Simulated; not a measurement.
From input file to script: Na2CO3, space group P6_3/mmc.

```yaml
crystal:
  lattice:
    - [5.21056985, 0.0, 0.0]
    - [-2.60528493, 4.51248586, 0.0]
    - [0.0, 0.0, 6.07265765]
  atoms:
    - { symbol: Na, position: [0.3333333333333, 0.6666666666667, 0.25] }
    - { symbol: Na, position: [0.6666666666667, 0.3333333333333, 0.75] }
    - { symbol: Na, position: [0.0, 0.0, 0.5] }
    - { symbol: Na, position: [0.0, 0.0, 0.0] }
    - { symbol: C, position: [0.6666666666667, 0.3333333333333, 0.25] }
    - { symbol: C, position: [0.3333333333333, 0.6666666666667, 0.75] }
    - { symbol: O, position: [0.80963158, 0.61926317, 0.25] }
    - { symbol: O, position: [0.19036842, 0.38073683, 0.75] }
    - { symbol: O, position: [0.19036841, 0.80963158, 0.75] }
    - { symbol: O, position: [0.38073683, 0.19036841, 0.25] }
    - { symbol: O, position: [0.80963159, 0.19036842, 0.25] }
    - { symbol: O, position: [0.61926317, 0.80963159, 0.75] }
accuracy: high
kpoints:
  mp_grid: { grid: [5, 5, 4] }
hamiltonian:
  xc: { exchange: pbesol, correlation: lda }
  pseudopotentials: { kind: nc }
scf:
  max_iter: 60
  convergence: { dr2_threshold: 1.0e-09 }
  occupations: { method: fixed }
output:
  stress: true
  eigenvalues: true
```

Launched from the shell:
```console
$ dft run input.yaml --threads 1 --pin off --max-ram 3072MiB --backend cpu --events-out ev --progress --plain --runs-dir out
Engine: dft, x86_64-unknown-linux-gnu
Pseudopotentials: kind: nc
Pseudopotential: Na, nc, valence charge 9, recommended cutoff 1197.300995 eV (normal), Na.nc.paw (PseudoDojo's, or run here from an input of PseudoDojo's: the run reads no file of this project's for it)
Pseudopotential: C, nc, valence charge 4, recommended cutoff 1115.666836 eV (normal), C.nc.paw (PseudoDojo's, or run here from an input of PseudoDojo's: the run reads no file of this project's for it)
Pseudopotential: O, nc, valence charge 6, recommended cutoff 1142.878222 eV (normal), O.nc.paw (PseudoDojo's, or run here from an input of PseudoDojo's: the run reads no file of this project's for it)
Functional definition: unnamed
  exchange = pbe_x(mu = 0.12345679012345678)
  correlation = pw_c
Crystal: 12 atoms, lattice volume = 142.784 Å³
Basis set: ecut = 1197.300995 eV, 13481 PW (Γ)
Bands: 52, of which v1, the nominal top of the filled ones, is band 40 counted from 1 (39 counted from 0)
Symmetry: 24 space group operations
Space group: P63/mmc (ITA 194), of the structure as read, at distance tolerance 5.2e-5 Å
k-points: 15 of 100
Non-local potential: Na, projectors of the file, l = 0: 2, l = 1: 2
Non-local potential: C, projectors of the file, l = 0: 2, l = 1: 2
Non-local potential: O, projectors of the file, l = 0: 2, l = 1: 2, l = 2: 1
Initial density: superposition of atomic densities (chi_scale 0.1, normalization cell, long waves kept (reshape's long-wave potential 0.01 eV rms))
Initial wavefunctions: pseudopotential atomic-orbital guess
Functional: x = pbesol(κ = 0.804, μ = 0.12345679012345678), c = lda
SCF iter   1: F=—  HF=-8043.726072 eV  |F-HF|=—  |Δ(HF+E_count)|=         —  Δρ=1.26e-1  dr2=1.79e1  ethr=3.10e-3  ⟨swp⟩=5.0  Hψ=2667  notcnv=0  defer=134
preconditioner: auto → Resta (q_TF=auto, 2.477 Å⁻¹)  ε∞=2.8  [insulator: Δε(μ)=3.598 eV  Ē_g=16.052 eV  n_scr=28 (ndim 8)  ℏωp=21.5 eV  f_vac=0.000  ε∞_Penn≈2.8]
SCF iter   2: F=—  HF=-8037.209550 eV  |F-HF|=—  |Δ(HF+E_count)|=    6.52e0  Δρ=4.72e-2  dr2=2.72e0  ethr=3.10e-3  ⟨swp⟩=3.0  Hψ=1793  notcnv=0  defer=136
SCF iter   3: F=—  HF=-8036.106577 eV  |F-HF|=—  |Δ(HF+E_count)|=    1.10e0  Δρ=1.85e-2  dr2=3.89e-1  ethr=3.10e-3  ⟨swp⟩=2.7  Hψ=1436  notcnv=0  defer=85
automatic band count: iteration 3 solves 48 bands in place of 52: the levels show a gap, and the empty bands left out lie too high to hold charge; the band table lists the bands solved (type scf.n_extra_bands for more)
SCF iter   4: F=—  HF=-8036.008498 eV  |F-HF|=—  |Δ(HF+E_count)|=   9.81e-2  Δρ=6.15e-3  dr2=4.40e-2  ethr=4.86e-4  ⟨swp⟩=2.4  Hψ=979  notcnv=0  defer=74
automatic band count: iteration 4 solves 47 bands in place of 48: the levels show a gap, and the empty bands left out lie too high to hold charge; the band table lists the bands solved (type scf.n_extra_bands for more)
SCF iter   5: F=—  HF=-8036.007567 eV  |F-HF|=—  |Δ(HF+E_count)|=   9.30e-4  Δρ=1.60e-3  dr2=2.15e-3  ethr=5.50e-5  ⟨swp⟩=2.9  Hψ=1319  notcnv=0  defer=74
SCF iter   6: F=—  HF=-8036.009521 eV  |F-HF|=—  |Δ(HF+E_count)|=   1.95e-3  Δρ=4.13e-4  dr2=1.41e-4  ethr=2.69e-6  ⟨swp⟩=2.0  Hψ=1240  notcnv=0  defer=59
automatic band count: iteration 6 solves 46 bands in place of 47: the levels show a gap, and the empty bands left out lie too high to hold charge; the band table lists the bands solved (type scf.n_extra_bands for more)
SCF iter   7: F=—  HF=-8036.009518 eV  |F-HF|=—  |Δ(HF+E_count)|=   3.51e-6  Δρ=1.03e-4  dr2=9.22e-6  ethr=1.76e-7  ⟨swp⟩=2.0  Hψ=1189  notcnv=0  defer=55
SCF iter   8: F=—  HF=-8036.009537 eV  |F-HF|=—  |Δ(HF+E_count)|=   1.96e-5  Δρ=2.69e-5  dr2=5.80e-7  ethr=1.15e-8  ⟨swp⟩=2.0  Hψ=1159  notcnv=0  defer=43
SCF iter   9: F=—  HF=-8036.009874 eV  |F-HF|=—  |Δ(HF+E_count)|=   3.37e-4  Δρ=4.49e-6  dr2=1.79e-8  ethr=7.25e-10  ⟨swp⟩=2.0  Hψ=1068  notcnv=0  defer=23
SCF iter  10: F=-8036.009874 eV  HF=-8036.009874 eV  |F-HF|=4.64e-10  |Δ(HF+E_count)|=   1.09e-8  Δρ=8.37e-7  dr2=5.29e-10  ethr=1.25e-12  ⟨swp⟩=13.5  Hψ=4168  notcnv=0
SCF 1 converged in 10 iterations: F = -8036.009874 eV  dr2 = 5.29e-10
SCF converged after 10 iterations
Free energy (F): -8036.009874 eV
Harris-Foulkes:  -8036.009874 eV  (|F-HF|=4.64e-10)
Internal energy: -8036.009874 eV  (E = F + TS)
E sigma→0 (E₀):  -8036.009874 eV
Fermi energy:    3.645992 eV
--- Per-component energies (eV) ---
  E_band       = -1016.289209
  E_kinetic    = 5093.957310
  E_local      = -7603.041054  (includes V_loc(G=0)·N_el)
  E_nonlocal   = -2068.527794
  E_hartree    = 2725.102173
  E_xc         = -1577.787442
  E_vxc        = -1888.882644  (∫ρ·V_xc dr)
  E_ewald      = -4605.713069
  E_smearing   = -0.000000  (= −TS)
  E_closure    = 0.000000  (closes the sum)
  Σ components = -8036.009874   (vs F -8036.009874, Δ=0.00e0)
--- Stress (GPa, compression-positive) ---
        5.085713      -0.000000       0.000000
       -0.000000       5.085713      -0.000000
        0.000000      -0.000000       4.120536
  P = ⅓ Tr σ = 4.7640 GPa (47.640 kbar)
--- Band table (eV; the first three rows and the last of 15) ---
  k-point 0: bands = ["-47.0313", "-47.0311", "-45.6884", "-45.6776", "-19.3096", "-19.3033", "-19.1828", "-19.1828", "-19.1800", "-19.1800", "-18.4282", "-18.2554", "-17.9728", "-17.9728", "-17.9080", "-17.9080", "-17.8378", "-17.7353", "-14.9635", "-14.9635", "-14.9180", "-14.9180", "-4.7065", "-4.3415", "-2.8041", "-2.3986", "-2.3986", "-2.3623", "-2.3623", "-2.0004", "1.5652", "1.5652", "1.7201", "1.7201", "1.8560", "1.8560", "1.9115", "1.9115", "3.5178", "3.6460", "7.3005", "8.4055", "9.0892", "10.9151", "11.9835", "13.4239"]
  k-point 1: bands = ["-47.0313", "-47.0311", "-45.6869", "-45.6792", "-19.3109", "-19.3065", "-19.1824", "-19.1824", "-19.1804", "-19.1804", "-18.4022", "-18.2800", "-17.9634", "-17.9634", "-17.9176", "-17.9176", "-17.8209", "-17.7483", "-14.9568", "-14.9568", "-14.9246", "-14.9246", "-4.6624", "-4.4090", "-2.6868", "-2.3950", "-2.3950", "-2.3694", "-2.3694", "-2.1264", "1.5205", "1.5205", "1.6945", "1.6945", "1.8445", "1.8445", "2.0125", "2.0125", "3.5363", "3.6269", "7.7115", "8.4140", "8.9973", "10.5655", "11.6636", "13.6141"]
  k-point 2: bands = ["-47.0312", "-47.0312", "-45.6830", "-45.6830", "-19.3110", "-19.3110", "-19.1813", "-19.1813", "-19.1813", "-19.1813", "-18.3405", "-18.3405", "-17.9407", "-17.9407", "-17.9407", "-17.9407", "-17.7826", "-17.7826", "-14.9406", "-14.9406", "-14.9406", "-14.9406", "-4.5465", "-4.5465", "-2.4115", "-2.4115", "-2.3840", "-2.3840", "-2.3840", "-2.3840", "1.5534", "1.5534", "1.5534", "1.5534", "1.9922", "1.9922", "1.9922", "1.9922", "3.5813", "3.5813", "8.4095", "8.4095", "9.2338", "9.2338", "12.6952", "12.6952"]
  k-point 14: bands = ["-47.0312", "-47.0312", "-45.6830", "-45.6830", "-19.3136", "-19.3136", "-19.2166", "-19.2166", "-19.1881", "-19.1881", "-18.2529", "-18.2529", "-17.9478", "-17.9478", "-17.9425", "-17.9425", "-17.7881", "-17.7881", "-15.0098", "-15.0098", "-14.9472", "-14.9472", "-3.8416", "-3.8416", "-2.8077", "-2.8077", "-2.3860", "-2.3860", "-2.0922", "-2.0922", "1.0347", "1.0347", "1.4075", "1.4075", "1.6907", "1.6907", "1.8695", "1.8695", "3.0610", "3.0610", "9.1226", "9.1226", "10.1647", "10.1647", "11.3163", "11.3163"]
```

`na2co3.py`:
```python
# -*- coding: utf-8 -*-
'''Self-consistent field of Na2CO3 at the given structure.'''

from dataclasses import dataclass
import logging
import sys
import warnings

import dft as az
import numpy as np

logging.basicConfig(stream=sys.stdout, format='%(name)s: %(message)s')
log = logging.getLogger('na2co3')
log.setLevel(logging.INFO)


@dataclass
class Settings:
    mesh: tuple[int, ...] = (5, 5, 4)
    tolerance: float = 1e-09
    max_iterations: int = 60
    smearing: str = 'fixed'


cfg = Settings()


def main():
    warnings.simplefilter('ignore', az.DeckWarning)

    lattice = az.Lattice.of(
        (5.21056985, 0.0, 0.0),
        (-2.60528493, 4.51248586, 0.0),
        (0.0, 0.0, 6.07265765),
    )
    sites = [
        ('Na', (1 / 3, 2 / 3, 0.25)),
        ('Na', (2 / 3, 1 / 3, 0.75)),
        ('Na', (0.0, 0.0, 0.5)),
        ('Na', (0.0, 0.0, 0.0)),
        ('C', (2 / 3, 1 / 3, 0.25)),
        ('C', (1 / 3, 2 / 3, 0.75)),
        ('O', (0.80963158, 0.61926317, 0.25)),
        ('O', (0.19036842, 0.38073683, 0.75)),
        ('O', (0.19036841, 0.80963158, 0.75)),
        ('O', (0.38073683, 0.19036841, 0.25)),
        ('O', (0.80963159, 0.19036842, 0.25)),
        ('O', (0.61926317, 0.80963159, 0.75)),
    ]
    xtal = az.Crystal(lattice=lattice)
    for symbol, position in sites:
        xtal = xtal.atom(symbol, position)

    # functional, basis and sampling
    calc = (
        xtal.calculation()
        .kpoints(*cfg.mesh)
        .accuracy('high')
        .functional(exchange='pbesol', correlation='lda')
        .pseudopotentials('nc')
        .scf(tolerance=cfg.tolerance, max_iterations=cfg.max_iterations)
        .occupations(cfg.smearing)
        .band_table()
        .stress()
    )
    done = calc.run(threads=1)
    report = done.report

    n_atoms = len(report['lattice']['sites'])
    print('F =', round(report['free_energy_ev'], 4), 'eV for', n_atoms, 'atoms')
    print('E(sigma -> 0) =', round(report['energy_sigma0_ev'], 4), 'eV, TS =', round(report['entropy_ts_ev'], 5), 'eV')
    print('closed by', report['closed_by'], 'after', report['n_iterations'], 'iterations')

    log.info('energy terms (eV)')
    for term, value in report['components'].items():
        if abs(value) > 1e-9:
            log.info(f'  {term:26s} {value:16.5f}')

    # accept the result only where the loop met its thresholds and nothing is doubted
    problems = list(report['published_state_doubts'])
    if not report['converged'] or report.get('closed_by') != 'deck_thresholds':
        problems.append('loop closed by ' + str(report.get('closed_by')))
    print('accepted' if not problems else f'check before use: {problems}')

    print('band  energy (eV)  occupation, at k =', report['kpoints_frac'][0])
    for band, (e, occ) in enumerate(zip(report['eigenvalues_ev'][0], report['occupations'][0]), start=1):
        log.info(f'{band:4d} {e:12.4f} {occ:9.4f}')

    # the stress is positive in compression
    sigma = report['stress_gpa']
    voigt = [sigma[0][0], sigma[1][1], sigma[2][2], sigma[1][2], sigma[0][2], sigma[0][1]]
    print('stress xx yy zz yz xz xy (GPa, compression positive):', ' '.join(f'{s:.3f}' for s in voigt))
    print('P =', round(10 * float(np.mean(voigt[:3])), 2), 'kbar')

    edges = report.get('band_edges_ev')
    if edges:
        log.info(f'band edges on the mesh: {edges[0]:.3f} and {edges[1]:.3f} eV, gap {edges[1] - edges[0]:.3f} eV')
    else:
        print('no band edges reported (a metal, or a gap too narrow for this smearing); Fermi level', round(report['fermi_energy_ev'], 3), 'eV')


if __name__ == '__main__':
    main()
```

```console
$ python na2co3.py
F = -8036.0099 eV for 12 atoms
E(sigma -> 0) = -8036.0099 eV, TS = 0.0 eV
closed by deck_thresholds after 10 iterations
na2co3: energy terms (eV)
na2co3:   e_band                          -1016.28922
na2co3:   e_kinetic                        5093.95732
na2co3:   e_local                         -7603.04106
na2co3:   e_nonlocal                      -2068.52780
na2co3:   e_hartree                        2725.10218
na2co3:   e_xc                            -1577.78744
na2co3:   e_vxc                           -1888.88265
na2co3:   e_ewald                         -4605.71307
accepted
band  energy (eV)  occupation, at k = [0.0, 0.0, 0.0]
na2co3:    1     -47.0313    2.0000
na2co3:    2     -47.0311    2.0000
na2co3:    3     -45.6884    2.0000
na2co3:    4     -45.6776    2.0000
na2co3:    5     -19.3096    2.0000
na2co3:    6     -19.3033    2.0000
na2co3:    7     -19.1828    2.0000
na2co3:    8     -19.1828    2.0000
na2co3:    9     -19.1800    2.0000
na2co3:   10     -19.1800    2.0000
na2co3:   11     -18.4282    2.0000
na2co3:   12     -18.2554    2.0000
na2co3:   13     -17.9728    2.0000
na2co3:   14     -17.9728    2.0000
na2co3:   15     -17.9080    2.0000
na2co3:   16     -17.9080    2.0000
na2co3:   17     -17.8378    2.0000
na2co3:   18     -17.7353    2.0000
na2co3:   19     -14.9635    2.0000
na2co3:   20     -14.9635    2.0000
na2co3:   21     -14.9180    2.0000
na2co3:   22     -14.9180    2.0000
na2co3:   23      -4.7065    2.0000
na2co3:   24      -4.3415    2.0000
na2co3:   25      -2.8041    2.0000
na2co3:   26      -2.3986    2.0000
na2co3:   27      -2.3986    2.0000
na2co3:   28      -2.3623    2.0000
na2co3:   29      -2.3623    2.0000
na2co3:   30      -2.0004    2.0000
na2co3:   31       1.5652    2.0000
na2co3:   32       1.5652    2.0000
na2co3:   33       1.7201    2.0000
na2co3:   34       1.7201    2.0000
na2co3:   35       1.8560    2.0000
na2co3:   36       1.8560    2.0000
na2co3:   37       1.9115    2.0000
na2co3:   38       1.9115    2.0000
na2co3:   39       3.5178    2.0000
na2co3:   40       3.6460    2.0000
na2co3:   41       7.3005    0.0000
na2co3:   42       8.4055    0.0000
na2co3:   43       9.0892    0.0000
na2co3:   44      10.9151    0.0000
na2co3:   45      11.9835    0.0000
na2co3:   46      13.4239    0.0000
stress xx yy zz yz xz xy (GPa, compression positive): 5.086 5.086 4.121 -0.000 0.000 -0.000
P = 47.64 kbar
na2co3: band edges on the mesh: 3.646 and 7.301 eV, gap 3.655 eV
```

Notes:
- These settings explore the input space; cutoff and mesh may be short of convergence.
- Along an axis with an odd division the mesh misses the point at one half; a gap read on a finite mesh is an upper bound on this functional's gap.
- Semilocal gaps usually lie well under measured ones.
- This cell is a computed structure, which may not be the phase found in nature.
- Gaps and levels are Kohn-Sham values on a finite set of k-points.
- Finished in 15 s on 1 thread of Intel(R) Xeon(R) 6975P-C (Granite Rapids) (shared host), peak memory 0.89 GiB.

(A comment or docstring line of the script was reworded after the run, the code is as it ran; lines on the test bed's own set-up are left out of the output.)
